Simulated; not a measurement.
# ScBr3: ab initio molecular dynamics

Aim: for ScBr3, run short molecular dynamics at set temperatures.

Method: DFT PBEsol, scalar-relativistic, plane waves, PAW.

## 1. The starting structure

It takes space group P6_3/mmc (No. 194, hexagonal). The conventional cell has a = 9.919 Å, b = 9.919 Å, c = 3.524 Å, α = 90.00°, β = 90.00°, γ = 120.00°. Sc (site symmetry -6m2) is surrounded by 6 Br at 2.68 Å. Br (site symmetry mm2) is surrounded by 2 Sc at 2.68 Å.

Coordinates:

```
CELL_PARAMETERS angstrom
9.91870 0.00000 0.00000
-4.95935 8.58985 0.00000
0.00000 0.00000 3.52429
ATOMIC_POSITIONS crystal
Sc 0.33333 0.66667 0.75000
Sc 0.66667 0.33333 0.25000
Br 0.21594 0.43188 0.25000
Br 0.56812 0.78406 0.25000
Br 0.21594 0.78406 0.25000
Br 0.78406 0.56812 0.75000
Br 0.43188 0.21594 0.75000
Br 0.78406 0.21594 0.75000
```

The structure comes from the Materials Project (structure only).

## 2. A first look at the start

input.yaml reads:

```yaml
crystal:
  lattice:
    - [9.9186988712, 0.0, 0.0]
    - [-4.9593494356, 8.589845195, 0.0]
    - [0.0, 0.0, 3.52429183]
  atoms:
    - { symbol: Sc, position: [0.33333333, 0.66666667, 0.75] }
    - { symbol: Sc, position: [0.66666667, 0.33333333, 0.25] }
    - { symbol: Br, position: [0.21593973, 0.43187947, 0.25] }
    - { symbol: Br, position: [0.56812053, 0.78406026, 0.25] }
    - { symbol: Br, position: [0.21593973, 0.78406026, 0.25] }
    - { symbol: Br, position: [0.78406026, 0.56812053, 0.75] }
    - { symbol: Br, position: [0.43187947, 0.21593973, 0.75] }
    - { symbol: Br, position: [0.78406026, 0.21593973, 0.75] }
basis:
  ecutwfc: 420
kpoints:
  mp_grid: { grid: [3, 3, 6] }
hamiltonian:
  xc: pbesol
scf:
  occupations: { method: gaussian, width: 0.1 }
output:
  forces: true
  stress: true
  eigenvalues: true
```

Command:

```console
> dft run input.yaml --threads 4 --pin off --max-ram 5120MiB --backend cpu --events-out ev --progress --plain --runs-dir out
```

Log:

```text
Warning: RAYON_NUM_THREADS=4 ignored (pool sized by the plan → 4); use --threads N
Engine: dft, x86_64-unknown-linux-gnu
Pseudopotentials: kind: paw
Pseudopotential: Sc, paw, valence charge 11, recommended cutoff 420 eV (normal), Sc.paw
Pseudopotential: Br, paw, valence charge 7, recommended cutoff 420 eV (normal), Br.paw
Functional definition: PBEsol
  exchange = pbesol_x
  correlation = pbesol_c
Crystal: 8 atoms, lattice volume = 300.270 Å³
Basis set: ecut = 420 eV, 5867 PW (Γ), exchange–correlation on 144×144×48 points (8 copies of the dense FFT grid, shifted against one another)
Bands: 40, of which v1, the nominal top of the filled ones, is band 32 counted from 1 (31 counted from 0)
Symmetry: 24 space group operations
Space group: P63/mmc (ITA 194), of the structure as read, at distance tolerance 6.7e-5 Å
k-points: 12 of 54
Non-local potential: Sc, projectors of the file, l = 0: 3, l = 1: 2, l = 2: 3, l = 3: 1
Non-local potential: Br, projectors of the file, l = 0: 2, l = 1: 2, l = 2: 2
PAW form: soft (Blöchl's): semilocal exchange-correlation on the pseudo side does not see the compensation charge
PAW frozen core: Sc, regenerated for the run's functional, and the local potential with it (the file was generated under x = pbe(κ = 0.804, μ = 0.2195149727645171), c = pbe(β = 0.06672455060314922))
PAW frozen core: Br, regenerated for the run's functional, and the local potential with it (the file was generated under x = pbe(κ = 0.804, μ = 0.2195149727645171), c = pbe(β = 0.06672455060314922))
PAW one-centre angular grid: Sc, 590 points (default); XC on 64 Gauss nodes
PAW one-centre angular grid: Br, 110 points (default); XC on 64 Gauss nodes
Initial density: superposition of atomic densities (neutral atoms: chi_scale 0, normalization atom), corrected by the library's trained network
Initial wavefunctions: pseudopotential atomic-orbital guess
Functional: x = pbesol(κ = 0.804, μ = 0.12345679012345678), c = pbesol(β = 0.046)
SCF iter   1: F=—  HF=-20654.761948 eV  |F-HF|=—  |Δ(HF+E_count)|=         —  Δρ=2.66e-3  dr2=3.32e-2  ethr=1.77e-3  ⟨swp⟩=7.2  Hψ=2096  notcnv=0
preconditioner: auto → Resta (q_TF=auto, 2.109 Å⁻¹)  ε∞=4.5  [insulator: Δε(μ)=2.080 eV  Ē_g=7.991 eV  σ=0.100 eV  W_gap=1.00  n_scr=44 (ndim 8)  ℏωp=14.8 eV  f_vac=0.199  D(μ)=0.00/eV (n_scr^D=0)  ε∞_Penn≈4.5  vacuum switching on, ρ_ref=4.6e-3 e/Å³]
SCF iter   2: F=—  HF=-20654.761137 eV  |F-HF|=—  |Δ(HF+E_count)|=   8.11e-4  Δρ=1.35e-3  dr2=5.16e-3  ethr=5.18e-5  ⟨swp⟩=2.5  Hψ=786  notcnv=0
SCF iter   3: F=—  HF=-20654.762301 eV  |F-HF|=—  |Δ(HF+E_count)|=   1.16e-3  Δρ=5.60e-4  dr2=1.81e-3  ethr=8.07e-6  ⟨swp⟩=2.3  Hψ=821  notcnv=0
automatic band count: iteration 3 solves 38 bands in place of 40: the levels show a gap, and the empty bands left out lie too high to hold charge; the band table lists the bands solved (type scf.n_extra_bands for more)
SCF iter   4: F=—  HF=-20654.762515 eV  |F-HF|=—  |Δ(HF+E_count)|=   2.14e-4  Δρ=1.46e-4  dr2=1.33e-4  ethr=2.83e-6  ⟨swp⟩=2.0  Hψ=618  notcnv=0
SCF iter   5: F=—  HF=-20654.762595 eV  |F-HF|=—  |Δ(HF+E_count)|=   7.98e-5  Δρ=4.56e-5  dr2=1.43e-5  ethr=2.08e-7  ⟨swp⟩=2.0  Hψ=665  notcnv=0
SCF iter   6: F=—  HF=-20654.762533 eV  |F-HF|=—  |Δ(HF+E_count)|=   6.13e-5  Δρ=1.41e-5  dr2=1.29e-6  ethr=2.23e-8  ⟨swp⟩=2.0  Hψ=666  notcnv=0
SCF iter   7: F=-20654.762535 eV  HF=-20654.762535 eV  |F-HF|=6.35e-8  |Δ(HF+E_count)|=   1.54e-6  Δρ=4.34e-6  dr2=9.11e-8  ethr=1.56e-10  ⟨swp⟩=6.0  Hψ=2254  notcnv=0
SCF 1 converged in 7 iterations: F = -20654.762535 eV  dr2 = 9.11e-8
SCF converged after 7 iterations
Free energy (F): -20654.762535 eV
Harris-Foulkes:  -20654.762535 eV  (|F-HF|=6.35e-8)
Internal energy: -20654.762535 eV  (E = F + TS)
E sigma→0 (E₀):  -20654.762535 eV
Fermi energy:    1.978730 eV
--- Per-component energies (eV) ---
  E_band       = -684.159497
  E_kinetic    = 1320.518660
  E_local      = -5456.690529  (includes V_loc(G=0)·N_el)
  E_nonlocal   = 586.200661
  E_hartree    = 2022.663992
  E_xc         = -1776.379841
  E_vxc        = -880.624637  (∫ρ·V_xc dr)
  E_paw        = -15079.319328  (= ΣΔE_a)
  E_vpaw       = -298.891351  (= ΣTr[D̂ρ^β])
  E_aug_tail   = 0.000015  (compensation charges beyond the density's cutoff)
  E_ewald      = -2272.567837
  E_core_change = 0.811672  (= ΣΔE_core)
  E_smearing   = -0.000000  (= −TS)
  E_closure    = -0.000000  (closes the sum)
  Σ components = -20654.762535   (vs F -20654.762535, Δ=0.00e0)
--- Forces (eV/Å), atoms counted from 1 ---
  atom   1  Sc     0.00000000     0.00000000     0.00000000
  atom   2  Sc     0.00000000    -0.00000000    -0.00000000
  atom   3  Br    -0.00000000     0.23169332    -0.00000000
  atom   4  Br    -0.20065230    -0.11584666     0.00000000
  atom   5  Br     0.20065230    -0.11584666    -0.00000000
  atom   6  Br    -0.00000000    -0.23169332     0.00000000
  atom   7  Br     0.20065230     0.11584666    -0.00000000
  atom   8  Br    -0.20065230     0.11584666     0.00000000
  max |Σ_I F_I| component: 2.78e-17 eV/Å
--- Stress (GPa, compression-positive) ---
       -0.685710      -0.000000       0.000000
       -0.000000      -0.685710       0.000000
        0.000000       0.000000      -1.687407
  P = ⅓ Tr σ = -1.0196 GPa (-10.196 kbar)
--- Band table (eV; the first three rows and the last of 12) ---
  k-point 0: bands = ["-47.8380", "-47.8380", "-26.5525", "-26.5525", "-26.5525", "-26.5525", "-26.4482", "-26.4482", "-12.9606", "-12.8176", "-12.4635", "-12.4635", "-12.3971", "-12.3971", "-2.7015", "-2.3318", "-1.3003", "-1.3003", "-1.0583", "-1.0583", "-0.2709", "-0.1740", "-0.1740", "0.0978", "0.0978", "0.1336", "0.1336", "0.1765", "0.1765", "0.5315", "0.6988", "0.8891", "3.0294", "3.2277", "4.3053", "4.3053", "4.4860", "4.4860"]
  k-point 1: bands = ["-47.8359", "-47.8359", "-26.5473", "-26.5473", "-26.5472", "-26.5472", "-26.4806", "-26.4806", "-12.8322", "-12.7031", "-12.3989", "-12.3989", "-12.3405", "-12.3405", "-2.4517", "-2.1261", "-1.2219", "-1.2219", "-1.1821", "-1.1821", "-0.5229", "-0.5229", "-0.4469", "-0.3446", "-0.2120", "-0.2120", "-0.1444", "-0.1444", "-0.1146", "0.1955", "0.1955", "0.9213", "3.5415", "3.7445", "4.3820", "4.3820", "4.4361", "4.4361"]
  k-point 2: bands = ["-47.8317", "-47.8317", "-26.5447", "-26.5447", "-26.5368", "-26.5368", "-26.5367", "-26.5367", "-12.5498", "-12.4683", "-12.2604", "-12.2604", "-12.2255", "-12.2255", "-2.0131", "-1.8690", "-1.7917", "-1.6483", "-1.6483", "-1.4756", "-1.4226", "-1.4226", "-1.0569", "-1.0569", "-0.8174", "-0.8174", "-0.0956", "-0.0956", "0.2821", "0.3932", "0.3932", "0.9218", "4.1490", "4.1490", "4.3018", "4.3018", "4.3481", "4.4664"]
  k-point 11: bands = ["-47.8295", "-47.8295", "-26.5764", "-26.5764", "-26.5315", "-26.5315", "-26.5315", "-26.5315", "-12.3702", "-12.3702", "-12.1767", "-12.1767", "-12.1765", "-12.1765", "-2.4364", "-2.4364", "-1.8447", "-1.8447", "-1.8346", "-1.8346", "-1.4332", "-1.4332", "-1.1164", "-1.1164", "-1.1112", "-1.1112", "0.2980", "0.2980", "0.3432", "0.3432", "0.7443", "0.7443", "3.9733", "3.9733", "4.0158", "4.0158", "4.8123", "4.8123"]
```

Wall time 3 s (4 threads of AMD EPYC 7R43 (Zen 3), shared host); peak memory 0.74 GiB.

No relaxation comes first: the listed cell is the starting point.

## 3. Reference: the perfect supercell

input.yaml reads:

```yaml
crystal:
  lattice:
    - [0.0, 0.0, -7.04858366]
    - [4.9593494356, -8.589845195, 0.0]
    - [-9.9186988712, 0.0, 0.0]
  atoms:
    - { symbol: Sc, position: [0.125, 0.3333333333, 0.6666666667] }
    - { symbol: Sc, position: [0.625, 0.3333333333, 0.6666666667] }
    - { symbol: Sc, position: [0.375, 0.6666666667, 0.3333333333] }
    - { symbol: Sc, position: [0.875, 0.6666666667, 0.3333333333] }
    - { symbol: Br, position: [0.375, 0.56812053, 0.784060265] }
    - { symbol: Br, position: [0.875, 0.56812053, 0.784060265] }
    - { symbol: Br, position: [0.375, 0.215939735, 0.43187947] }
    - { symbol: Br, position: [0.875, 0.215939735, 0.43187947] }
    - { symbol: Br, position: [0.375, 0.215939735, 0.784060265] }
    - { symbol: Br, position: [0.875, 0.215939735, 0.784060265] }
    - { symbol: Br, position: [0.125, 0.43187947, 0.215939735] }
    - { symbol: Br, position: [0.625, 0.43187947, 0.215939735] }
    - { symbol: Br, position: [0.125, 0.784060265, 0.56812053] }
    - { symbol: Br, position: [0.625, 0.784060265, 0.56812053] }
    - { symbol: Br, position: [0.125, 0.784060265, 0.215939735] }
    - { symbol: Br, position: [0.625, 0.784060265, 0.215939735] }
  symmetry: { detect: false }
basis:
  ecutwfc: 420
kpoints:
  mp_grid: { grid: [2, 2, 2], shift: [0.5, 0.5, 0.5] }
hamiltonian:
  xc: pbesol
scf:
  occupations: { method: gaussian, width: 0.1 }
output:
  forces: true
  stress: true
  eigenvalues: true
```

Command:

```console
> dft run input.yaml --threads 4 --pin off --max-ram 5120MiB --backend cpu --events-out ev --progress --plain --runs-dir out
```

Log:

```text
Warning: RAYON_NUM_THREADS=4 ignored (pool sized by the plan → 4); use --threads N
[... 7 set-up lines as earlier in the session ...]
Crystal: 16 atoms, lattice volume = 600.540 Å³
Basis set: ecut = 420 eV, 11735 PW (Γ), exchange–correlation on 96×144×144 points (8 copies of the dense FFT grid, shifted against one another)
Bands: 80, of which v1, the nominal top of the filled ones, is band 64 counted from 1 (63 counted from 0)
Symmetry: 1 space group operations
k-points: 4 of 8 (time reversal used)
[... 10 set-up lines as earlier in the session ...]
SCF iter   1: F=—  HF=-41309.599134 eV  |F-HF|=—  |Δ(HF+E_count)|=         —  Δρ=2.80e-3  dr2=7.66e-2  ethr=1.77e-3  ⟨swp⟩=6.5  Hψ=1336  notcnv=0
preconditioner: auto → Resta (q_TF=auto, 2.109 Å⁻¹)  ε∞=4.5  [insulator: Δε(μ)=2.520 eV  Ē_g=7.965 eV  σ=0.100 eV  W_gap=1.00  n_scr=82 (ndim 8)  ℏωp=14.8 eV  f_vac=0.199  D(μ)=0.00/eV (n_scr^D=0)  ε∞_Penn≈4.5  vacuum switching on, ρ_ref=4.6e-3 e/Å³]
SCF iter   2: F=—  HF=-41309.596519 eV  |F-HF|=—  |Δ(HF+E_count)|=   2.62e-3  Δρ=1.43e-3  dr2=1.20e-2  ethr=5.98e-5  ⟨swp⟩=2.5  Hψ=514  notcnv=0
SCF iter   3: F=—  HF=-41309.598522 eV  |F-HF|=—  |Δ(HF+E_count)|=   2.00e-3  Δρ=6.14e-4  dr2=4.42e-3  ethr=9.41e-6  ⟨swp⟩=2.0  Hψ=506  notcnv=0
automatic band count: iteration 3 solves 74 bands in place of 80: the levels show a gap, and the empty bands left out lie too high to hold charge; the band table lists the bands solved (type scf.n_extra_bands for more)
SCF iter   4: F=—  HF=-41309.598963 eV  |F-HF|=—  |Δ(HF+E_count)|=   4.41e-4  Δρ=1.57e-4  dr2=3.00e-4  ethr=3.45e-6  ⟨swp⟩=2.0  Hψ=404  notcnv=0
SCF iter   5: F=—  HF=-41309.599152 eV  |F-HF|=—  |Δ(HF+E_count)|=   1.89e-4  Δρ=4.76e-5  dr2=3.40e-5  ethr=2.34e-7  ⟨swp⟩=2.0  Hψ=424  notcnv=0
SCF iter   6: F=—  HF=-41309.599104 eV  |F-HF|=—  |Δ(HF+E_count)|=   4.83e-5  Δρ=1.58e-5  dr2=3.30e-6  ethr=2.66e-8  ⟨swp⟩=2.0  Hψ=424  notcnv=0
SCF iter   7: F=—  HF=-41309.599108 eV  |F-HF|=—  |Δ(HF+E_count)|=   4.06e-6  Δρ=4.75e-6  dr2=2.15e-7  ethr=2.58e-9  ⟨swp⟩=2.0  Hψ=424  notcnv=0
SCF iter   8: F=-41309.599108 eV  HF=-41309.599108 eV  |F-HF|=5.07e-9  |Δ(HF+E_count)|=   1.99e-7  Δρ=1.41e-6  dr2=2.26e-8  ethr=7.81e-11  ⟨swp⟩=10.0  Hψ=1340  notcnv=0
SCF 1 converged in 8 iterations: F = -41309.599108 eV  dr2 = 2.26e-8
SCF converged after 8 iterations
Free energy (F): -41309.599108 eV
Harris-Foulkes:  -41309.599108 eV  (|F-HF|=5.07e-9)
Internal energy: -41309.599108 eV  (E = F + TS)
E sigma→0 (E₀):  -41309.599108 eV
Fermi energy:    2.113590 eV
--- Per-component energies (eV) ---
  E_band       = -1368.749562
  E_kinetic    = 2640.440363
  E_local      = -10912.577917  (includes V_loc(G=0)·N_el)
  E_nonlocal   = 1172.326076
  E_hartree    = 4044.921146
  E_xc         = -3552.540784
  E_vxc        = -1760.991023  (∫ρ·V_xc dr)
  E_paw        = -30158.655694  (= ΣΔE_a)
  E_vpaw       = -597.785866  (= ΣTr[D̂ρ^β])
  E_aug_tail   = 0.000031  (compensation charges beyond the density's cutoff)
  E_ewald      = -4545.135674
  E_core_change = 1.623344  (= ΣΔE_core)
  E_smearing   = -0.000000  (= −TS)
  E_closure    = -0.000000  (closes the sum)
  Σ components = -41309.599108   (vs F -41309.599108, Δ=0.00e0)
--- Forces (eV/Å), atoms counted from 1 ---
  atom   1  Sc     0.00001114    -0.00000283     0.00000169
  atom   2  Sc     0.00000990    -0.00000623    -0.00000073
  atom   3  Sc    -0.00001129     0.00001100     0.00000023
  atom   4  Sc    -0.00001254     0.00001038     0.00000026
  atom   5  Br    -0.00000081     0.22240132     0.00000318
  atom   6  Br    -0.00000091     0.22240132    -0.00000314
  atom   7  Br    -0.19260919    -0.11120211     0.00000329
  atom   8  Br    -0.19261010    -0.11120260    -0.00000336
  atom   9  Br     0.19268121    -0.11124463     0.00000323
  atom  10  Br     0.19268045    -0.11124422    -0.00000334
  atom  11  Br     0.00000177    -0.22243517    -0.00001066
  atom  12  Br     0.00000176    -0.22243717     0.00001074
  atom  13  Br     0.19263629     0.11121597    -0.00001071
  atom  14  Br     0.19263595     0.11121552     0.00001062
  atom  15  Br    -0.19270135     0.11125560    -0.00001071
  atom  16  Br    -0.19270166     0.11125545     0.00001064
  max |Σ_I F_I| component: 1.06e-5 eV/Å
--- Stress (GPa, compression-positive) ---
       -0.649258       0.000221      -0.000000
        0.000221      -0.649000       0.000000
       -0.000000       0.000000      -1.945275
  P = ⅓ Tr σ = -1.0812 GPa (-10.812 kbar)
--- Band table (eV) ---
  k-point 0: bands = ["-47.8362", "-47.8361", "-47.8302", "-47.8301", "-26.5585", "-26.5584", "-26.5481", "-26.5481", "-26.5480", "-26.5480", "-26.5332", "-26.5332", "-26.5331", "-26.5331", "-26.4678", "-26.4677", "-12.8492", "-12.8045", "-12.4693", "-12.4646", "-12.4482", "-12.4160", "-12.3796", "-12.3343", "-12.2496", "-12.2281", "-12.2122", "-12.1925", "-2.4551", "-2.3427", "-2.1493", "-2.1042", "-1.7255", "-1.6849", "-1.6741", "-1.6253", "-1.5942", "-1.5408", "-1.5025", "-1.2595", "-1.0999", "-1.0797", "-1.0382", "-0.9914", "-0.9576", "-0.7556", "-0.5294", "-0.3278", "-0.1795", "-0.1487", "-0.1053", "-0.0987", "-0.0357", "-0.0320", "0.0257", "0.1015", "0.1454", "0.2384", "0.2437", "0.2958", "0.4344", "0.5769", "0.5900", "0.7530", "3.4337", "3.4990", "4.0722", "4.0986", "4.1504", "4.2172", "4.3509", "4.3871", "4.4197", "4.4584"]
  k-point 1: bands = ["-47.8362", "-47.8361", "-47.8302", "-47.8301", "-26.5585", "-26.5584", "-26.5481", "-26.5481", "-26.5480", "-26.5480", "-26.5332", "-26.5332", "-26.5331", "-26.5331", "-26.4678", "-26.4677", "-12.8755", "-12.7751", "-12.4819", "-12.4445", "-12.4346", "-12.4340", "-12.3665", "-12.3529", "-12.2406", "-12.2358", "-12.2063", "-12.2006", "-2.5213", "-2.2662", "-2.1720", "-2.0734", "-1.7545", "-1.7227", "-1.6858", "-1.6083", "-1.6041", "-1.4881", "-1.3777", "-1.3333", "-1.1006", "-1.0531", "-1.0060", "-0.9815", "-0.9438", "-0.9412", "-0.4387", "-0.3638", "-0.1356", "-0.1144", "-0.0737", "-0.0554", "-0.0491", "-0.0154", "-0.0059", "0.0088", "0.0515", "0.1474", "0.1890", "0.3726", "0.4215", "0.4735", "0.7805", "0.8401", "3.3871", "3.5368", "4.0719", "4.0778", "4.1918", "4.2205", "4.3530", "4.3652", "4.4418", "4.4594"]
  k-point 2: bands = ["-47.8362", "-47.8361", "-47.8302", "-47.8301", "-26.5585", "-26.5584", "-26.5481", "-26.5481", "-26.5480", "-26.5480", "-26.5332", "-26.5332", "-26.5331", "-26.5331", "-26.4678", "-26.4677", "-12.8755", "-12.7751", "-12.4819", "-12.4445", "-12.4346", "-12.4340", "-12.3665", "-12.3529", "-12.2406", "-12.2358", "-12.2063", "-12.2006", "-2.5213", "-2.2662", "-2.1720", "-2.0734", "-1.7545", "-1.7227", "-1.6858", "-1.6083", "-1.6041", "-1.4881", "-1.3777", "-1.3333", "-1.1006", "-1.0531", "-1.0060", "-0.9815", "-0.9438", "-0.9412", "-0.4387", "-0.3638", "-0.1356", "-0.1144", "-0.0737", "-0.0554", "-0.0491", "-0.0154", "-0.0059", "0.0088", "0.0515", "0.1474", "0.1890", "0.3726", "0.4215", "0.4735", "0.7805", "0.8401", "3.3871", "3.5368", "4.0719", "4.0778", "4.1918", "4.2205", "4.3530", "4.3652", "4.4418", "4.4594"]
  k-point 3: bands = ["-47.8362", "-47.8361", "-47.8302", "-47.8301", "-26.5585", "-26.5584", "-26.5481", "-26.5481", "-26.5480", "-26.5480", "-26.5332", "-26.5332", "-26.5331", "-26.5331", "-26.4678", "-26.4677", "-12.8492", "-12.8045", "-12.4693", "-12.4646", "-12.4482", "-12.4160", "-12.3796", "-12.3343", "-12.2496", "-12.2281", "-12.2122", "-12.1925", "-2.4551", "-2.3427", "-2.1493", "-2.1042", "-1.7255", "-1.6849", "-1.6741", "-1.6253", "-1.5942", "-1.5408", "-1.5025", "-1.2595", "-1.0999", "-1.0797", "-1.0382", "-0.9914", "-0.9576", "-0.7556", "-0.5294", "-0.3278", "-0.1795", "-0.1487", "-0.1053", "-0.0987", "-0.0357", "-0.0320", "0.0257", "0.1015", "0.1454", "0.2384", "0.2437", "0.2958", "0.4344", "0.5769", "0.5900", "0.7530", "3.4337", "3.4990", "4.0722", "4.0986", "4.1504", "4.2172", "4.3509", "4.3871", "4.4197", "4.4584"]
```

Run time: 5.6 s. Hardware: 4 threads of AMD EPYC 7R43 (Zen 3), shared host; peak memory 1.2 GiB.

(Continued in part 2 of 2.)
